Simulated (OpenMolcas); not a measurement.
# Ag⁴⁺ among point charges: CASSCF and CASPT2 levels and susceptibility

How does a field of 6 point charges split the states of Ag⁴⁺, and what χT follows?

Program: OpenMolcas 26.06. Level of theory: state-averaged CASSCF and CASPT2, spin-orbit coupling by RASSI with atomic mean-field integrals. These are calculated values, not measurements, unless marked.

**1. The atom as given**

| Item | Value |
| --- | --- |
| Species | Ag⁴⁺ (silver, Z = 47, 43 electrons) |
| Basis | ANO-RCC-VDZP [6s5p3d1f], 43 functions |
| Scalar Hamiltonian | DKH2, point nucleus |
| Inactive shells | 1s 2s 2p 3s 3p 3d 4s 4p |
| Active space | 7 electrons in 5 orbitals (4d) |
| Some configurations of this space | 4d⁷ |
| Orbitals | optimised for each spin and parity, averaged over all roots |

The outer shells:

4d7
```
4d [↑↓][↑↓][↑ ][↑ ][↑ ]
```

The ion sits among 6 point charges of -1.7 e arranged as a trigonal antiprism (D3d), 2.09 Å from the ion, with a polar angle of 61.3° against the regular 54.74°.

Each step is its own input file, run in one work folder so that later steps find the files of earlier ones. Labels, J, g values, rates, χT and fits are worked out afterwards by a script from the matrices that RASSI stores. The input lists half of the charges; inversion (Group=XYZ) makes the rest.

**2. Basis and integrals**

The input, a.inp:

```
&GATEWAY
Coord
1

Ag 0.0 0.0 0.0
Basis=ANO-RCC-VDZP
Group=XYZ
NoMove
AngMom=0.0 0.0 0.0
AMFI
XField
3 Angstrom 0
0.000000 1.833304 1.003543 -1.700000
1.587687 -0.916652 1.003543 -1.700000
1.587687 0.916652 -1.003543 -1.700000
&SEWARD
```

Command:

```sh
> OMP_NUM_THREADS=1 MOLCAS_MEM=1689 MOLCAS_PROJECT=a pymolcas a.inp > a.log
```

The program printed:

```text
Basis set label: AG.ANO-RCC...6S5P3D1F.

      Electronic valence basis set:
      ------------------
      Associated Effective Charge  47.000000 au
      Associated Actual Charge     47.000000 au
      Nuclear Model: Point charge

      Shell  nPrim  nBasis  Cartesian Spherical Contaminant
         s      21       6        X
         p      18       5        X
         d      13       3                 X
         f       6       1                 X
                  Relativistic Douglas-Kroll-Hess integrals:
                    - DKH order of Hamiltonian: 2
                    - DKH order of Properties : 0
                  Atomic mean-field integrals
```

**3. Reference wave functions, quartets of even parity, 10 roots**

The input, a.inp:

```
&RASSCF
FileOrb=start.orb
Symmetry=1
Spin=4
nActEl=7 0 0
Inactive=9 9
Ras2=5 0
CIRoot=10 10 1
SDav=10
CIMx=300
Iter=120 100
PrWF=0.3
OrbListing=Nothing
MaxOrb=0
>>> COPY $Project.JobIph JOB001
```

start.orb holds the contracted functions of the basis, ordered by shell, or the orbitals of the step before.

The program printed (excerpt; [...] marks lines left out):

```text
[...]
      Number of active orbitals                  5
[...]
      Spin quantum number                      1.5
[...]
      Active orbitals                            5   0
[...]
      Number of CSFs                            10
      Number of root(s) required                10
[...]
      Convergence after  8 iterations
[...]
      Natural orbitals and occupation numbers for root  1
      sym 1:   1.076457   1.000000   1.923543   1.923543   1.076457
      Natural orbitals and occupation numbers for root  2
      sym 1:   1.076455   1.000000   1.923545   1.076455   1.923545
      Natural orbitals and occupation numbers for root  3
      sym 1:   1.002450   1.997550   1.000000   1.997550   1.002450
::    RASSCF root number  1 Total energy:  -5318.20625508
::    RASSCF root number  2 Total energy:  -5318.20625505
::    RASSCF root number  3 Total energy:  -5318.20601099
[...]
::    RASSCF root number  7 Total energy:  -5318.17234450
::    RASSCF root number  8 Total energy:  -5318.12513252
::    RASSCF root number  9 Total energy:  -5318.12513252
::    RASSCF root number 10 Total energy:  -5318.09912897
```

**4. CASSCF: doublets of even parity, 40 roots**

The input, a.inp:

```
&RASSCF
FileOrb=start.orb
Symmetry=1
Spin=2
nActEl=7 0 0
Inactive=9 9
Ras2=5 0
CIRoot=40 40 1
SDav=40
CIMx=300
Iter=120 100
PrWF=0.3
OrbListing=Nothing
MaxOrb=0
>>> COPY $Project.JobIph JOB002
```

Command:

```sh
> OMP_NUM_THREADS=1 MOLCAS_MEM=1689 MOLCAS_PROJECT=a pymolcas a.inp > a.log
```

The program printed (excerpt; [...] marks lines left out):

```text
[...]
      Number of active orbitals                  5
[...]
      Spin quantum number                      0.5
[...]
      Active orbitals                            5   0
[...]
      Number of CSFs                            40
      Number of root(s) required                40
[...]
      Convergence after  7 iterations
[...]
      Natural orbitals and occupation numbers for root  1
      sym 1:   0.294847   1.036012   1.863440   1.874887   1.930814
      Natural orbitals and occupation numbers for root  2
      sym 1:   0.292964   1.040210   1.840124   1.904428   1.922274
      Natural orbitals and occupation numbers for root  3
      sym 1:   0.972847   1.728175   1.423273   1.596936   1.278768
::    RASSCF root number  1 Total energy:  -5318.13301464
::    RASSCF root number  2 Total energy:  -5318.13301460
::    RASSCF root number  3 Total energy:  -5318.12357562
[...]
::    RASSCF root number 27 Total energy:  -5318.06890382
::    RASSCF root number 28 Total energy:  -5318.06890382
::    RASSCF root number 29 Total energy:  -5318.02124666
::    RASSCF root number 30 Total energy:  -5318.02027830
```

**5. State interaction with spin-orbit coupling**

The input, a.inp:

```
&RASSI
NrOfJobIphs=2 10 40
1 2 3 4 5 6 7 8 9 10
1 2 3 4 5 6 7 8 9 10 11 12 13 14 15 16 17 18 19 20 21 22 23 24 25 26 27
28 29 30 31 32 33 34 35 36 37 38 39 40
IphNames
JOB001
JOB002
EJob
SpinOrbit
DIPRint=1.0
SOCoupling=1000.0
Subsets=2
Property=9
'ANGMOM' 1 'ANGMOM' 2 'ANGMOM' 3 'MLTPL  1' 1 'MLTPL  1' 2 'MLTPL  1' 3
'AMFI' 1 'AMFI' 2 'AMFI' 3
SOProperty=3
'ANGMOM' 1 'ANGMOM' 2 'ANGMOM' 3
```

The program printed:

```text
SPIN-FREE ENERGIES:
  (Shifted by EMIN (a.u.) =      -5318.2062550782)

 SF State       Relative EMIN(au)   Rel lowest level(eV)    D:o, cm**(-1)      L_eff

     1             0.0000000000        0.0000000000              0.0000         2.9
     2             0.0000000235        0.0000006387              0.0052         2.9
     3             0.0002440885        0.0066419854             53.5712         3.0
     4             0.0139949759        0.3808226955           3071.5422         3.0
     5             0.0139950107        0.3808236406           3071.5498         3.0
     6             0.0225516144        0.6136606897           4949.5073         3.0
     7             0.0339105771        0.9227538109           7442.5114         3.0
    11             0.0732404347        1.9929737574          16074.4174         4.1
    12             0.0732404746        1.9929748432          16074.4262         4.1
     8             0.0811225560        2.2074572049          17804.3431         1.1
     9             0.0811225596        2.2074573020          17804.3439         1.1
    13             0.0826794533        2.2498225378          18146.0425         4.0
    14             0.0826794694        2.2498229753          18146.0461         4.0
    15             0.0841853354        2.2907996778          18476.5455         4.1
    16             0.0851238286        2.3163373791          18682.5209         4.0
    17             0.0868174095        2.3624220630          19054.2189         4.2
    18             0.0868174223        2.3624224117          19054.2218         4.2
    19             0.0954158122        2.5963965193          20941.3502         4.0
    20             0.0995387946        2.7085885871          21846.2403         3.9
    21             0.0995388207        2.7085892962          21846.2460         3.9
    22             0.1051867566        2.8622774614          23085.8246         2.6
    23             0.1064385811        2.8963413416          23360.5683         4.2
    24             0.1064386152        2.8963422705          23360.5758         4.2
    10             0.1071261083        2.9150499103          23511.4631         1.1
    25             0.1144887666        3.1153980499          25127.3799         3.9
    26             0.1185593529        3.2261643454          26020.7703         4.5
    27             0.1197276221        3.2579545683          26277.1757         3.9
    28             0.1197276371        3.2579549785          26277.1790         3.9
    29             0.1216695035        3.3107958530          26703.3694         4.3
    30             0.1216695223        3.3107963654          26703.3736         4.3
    31             0.1276095270        3.4724321283          28007.0539         3.6
    32             0.1294183618        3.5216530312          28404.0473         4.6
    33             0.1294183727        3.5216533280          28404.0496         4.6
    34             0.1318418431        3.5875993160          28935.9399         2.5
    35             0.1318418466        3.5875994107          28935.9407         2.5
    36             0.1348624416        3.6697939879          29598.8847         4.6
    37             0.1373512539        3.7375180213          30145.1158         3.1
    38             0.1373512579        3.7375181290          30145.1167         3.1
    39             0.1850084212        5.0343356079          40604.6550         3.0
    40             0.1859767827        5.0606860656          40817.1858         3.0
Eigenvalues of complex Hamiltonian:
   -----------------------------------
  (Shifted by EMIN (a.u.) =      -5318.2062550782)

 SO State       Relative EMIN(au)   Rel lowest level(eV)    D:o, cm**(-1)     J-value

     1            -0.0160938613        0.0000000000              0.0000         4.0
     2            -0.0160938613        0.0000000000              0.0000         4.0
     3            -0.0134557538        0.0717865605            578.9977         3.9
     4            -0.0134557538        0.0717865605            578.9977         3.9
     5            -0.0114089189        0.1274837754           1028.2260         3.5
     6            -0.0114089189        0.1274837754           1028.2260         3.5
     7            -0.0069696407        0.2482826905           2002.5349         3.5
     8            -0.0069696407        0.2482826905           2002.5349         3.5
     9            -0.0027619239        0.3627804963           2926.0220         2.5
    10            -0.0027619239        0.3627804963           2926.0220         2.5
    11             0.0042570051        0.5537752850           4466.4989         2.8
    12             0.0042570051        0.5537752850           4466.4989         2.8
    13             0.0120350241        0.7654259640           6173.5767         2.5
    14             0.0120350241        0.7654259640           6173.5767         2.5
    15             0.0125108566        0.7783740268           6278.0099         2.9
    16             0.0125108566        0.7783740268           6278.0099         2.9
    17             0.0132705582        0.7990465605           6444.7451         2.8
    18             0.0132705582        0.7990465605           6444.7451         2.8
    19             0.0195489625        0.9698906435           7822.6956         1.9
    20             0.0195489625        0.9698906435           7822.6956         1.9
    21             0.0205993259        0.9984724893           8053.2237         2.2
    22             0.0205993259        0.9984724893           8053.2237         2.2
    23             0.0238447493        1.0867849591           8765.5118         1.5
    24             0.0238447493        1.0867849591           8765.5118         1.5
    25             0.0371532310        1.4489271949          11686.3860         1.8
    26             0.0371532310        1.4489271949          11686.3860         1.8
    27             0.0407391988        1.5465063489          12473.4149         1.6
    28             0.0407391988        1.5465063489          12473.4149         1.6
    29             0.0649674784        2.2057914242          17790.9076         2.7
    30             0.0649674784        2.2057914242          17790.9076         2.7
    31             0.0692937923        2.3235164207          18740.4238         3.5
    32             0.0692937923        2.3235164207          18740.4238         3.5
    33             0.0716947582        2.3888500332          19267.3749         1.9
    34             0.0716947582        2.3888500332          19267.3749         1.9
    35             0.0727374391        2.4172228241          19496.2169         1.9
    36             0.0727374391        2.4172228241          19496.2169         1.9
    37             0.0737624698        2.4451153318          19721.1851         1.6
    38             0.0737624698        2.4451153318          19721.1851         1.6
    39             0.0755354210        2.4933597896          20110.3029         3.3
    40             0.0755354210        2.4933597896          20110.3029         3.3
    41             0.0786275420        2.5775006896          20788.9451         3.2
Weights of the five most important spin-orbit-free states for each spin-orbit state.

 SO State  Total energy (au)           Spin-free states, spin, and weights
 -------------------------------------------------------------------------------------------------------
    1        -0.016094       3 1.5  0.3853    1 1.5  0.2728    2 1.5  0.2728    4 1.5  0.0208    5 1.5  0.0208
    2        -0.016094       3 1.5  0.3853    1 1.5  0.2728    2 1.5  0.2728    4 1.5  0.0208    5 1.5  0.0208
    3        -0.013456       3 1.5  0.3656    2 1.5  0.2246    1 1.5  0.2246    4 1.5  0.0707    5 1.5  0.0707
    4        -0.013456       3 1.5  0.3656    2 1.5  0.2246    1 1.5  0.2246    4 1.5  0.0707    5 1.5  0.0707
    5        -0.011409       2 1.5  0.3422    1 1.5  0.3422    5 1.5  0.1153    4 1.5  0.1153    6 1.5  0.0406
    6        -0.011409       2 1.5  0.3422    1 1.5  0.3422    5 1.5  0.1153    4 1.5  0.1153    6 1.5  0.0406
    7        -0.006970       2 1.5  0.2714    1 1.5  0.2714    4 1.5  0.1553    5 1.5  0.1553    3 1.5  0.0793
    8        -0.006970       2 1.5  0.2714    1 1.5  0.2714    4 1.5  0.1553    5 1.5  0.1553    3 1.5  0.0793
    9        -0.002762       3 1.5  0.3966    6 1.5  0.1957    2 1.5  0.1236    1 1.5  0.1236    7 1.5  0.0478
   10        -0.002762       3 1.5  0.3966    6 1.5  0.1957    2 1.5  0.1236    1 1.5  0.1236    7 1.5  0.0478
   11         0.004257       1 1.5  0.2637    2 1.5  0.2637    3 1.5  0.2462    4 1.5  0.0995    5 1.5  0.0995
   12         0.004257       1 1.5  0.2637    2 1.5  0.2637    3 1.5  0.2462    4 1.5  0.0995    5 1.5  0.0995
```

These steps: 8.4 s of run time, 1 thread of Arm Neoverse V2, shared host.

Spin-free states, with their symmetry labels:

```
state  degeneracy  E (cm-1)  free-ion L (%)
   4E           2         0          F (96)
  4A2           1        54         F (100)
   4E           2      3072          F (99)
  4A1           1      4950         F (100)
  4A2           1      7443          F (97)
   2E           2     16074          G (59)
   4E           2     17804          P (95)
   2E           2     18146          G (86)
  2A2           1     18477          G (86)
  2A1           1     18683          G (87)
   2E           2     19054          G (76)
  2A1           1     20941          G (99)
   2E           2     21846          H (53)
  2A2           1     23086          P (73)
   2E           2     23361          H (58)
  4A2           1     23511          P (97)
  2A1           1     25127          H (46)
  2A2           1     26021          H (82)
   2E           2     26277          H (57)
   2E           2     26703          H (59)
  2A1           1     28007          D (55)
   2E           2     28404          H (72)
   2E           2     28936          D (66)
  2A2           1     29599          H (75)
```

With spin-orbit coupling:

```tsv
E (cm-1)	Degeneracy	Label	2S+1	g
0.0	2	E1/2	4	1.83 6.04 6.04
579.0	2	E3/2	4	0.00 0.00 4.60
1028	2	E1/2	4	1.27 4.40 4.40
2003	2	E1/2	4	2.06 3.44 3.44
2926	2	E3/2	4	0.00 0.00 7.66
4466	2	E1/2	4	0.23 1.39 1.39
6174	2	E1/2	4	1.28 3.36 3.36
6278	2	E1/2	4	0.36 3.00 3.00
6445	2	E3/2	4	0.00 0.00 4.78
7823	2	E3/2	4	0.00 0.00 4.34
8053	2	E1/2	4	0.30 0.30 0.77
8766	2	E1/2	4	1.26 2.27 2.27
11686	2	E1/2	4	0.35 1.91 1.91
12473	2	E3/2	4	0.00 0.00 1.15
17791	2	E3/2	2	0.00 0.00 4.64
18740	2	E1/2	2	1.36 1.36 4.78
19267	2	E1/2	4	1.54 2.41 2.41
19496	2	E3/2	4	0.00 0.00 1.83
19721	2	E1/2	4	0.09 0.09 7.28
20110	2	E1/2	2	0.88 0.88 3.23
20789	2	E3/2	2	0.00 0.00 3.97
21014	2	E1/2	4	1.98 3.27 3.27
21801	2	E1/2	2	2.00 3.06 3.06
22545	2	E1/2	2	0.51 0.51 5.57
```

The table of states holds 24 of 33 computed; the rest, higher up, is left out. Principal g values are given for doublets only; a zero marks a field direction without first-order Zeeman splitting.

Powder χT (cm³ K/mol): 2.39 at 2 K, 2.41 at 5 K, 2.44 at 10 K, 2.50 at 20 K, 2.69 at 50 K, 2.99 at 100 K, 3.29 at 150 K, 3.56 at 200 K, 3.79 at 250 K, 3.98 at 300 K.

Orbitals of the lowest block (energies include the constant potential of the surroundings):

```
shell     space  energy (hartree)  mean occupation  ⟨r²⟩ (bohr²)
   1s  inactive         -941.4948            2.000       0.00127
   2s  inactive         -141.4001            2.000        0.0213
   2p  inactive         -126.6241            6.000        0.0169
   3s  inactive          -26.9056            2.000         0.154
   3p  inactive          -21.9143            6.000         0.155
   3d  inactive          -14.0170           10.000         0.142
   4s  inactive           -3.7597            2.000         0.943
   4p  inactive           -2.1914            6.000          1.10
   4d      RAS2                              7.000          1.75
```

(Part 1 of 2 ends here.)
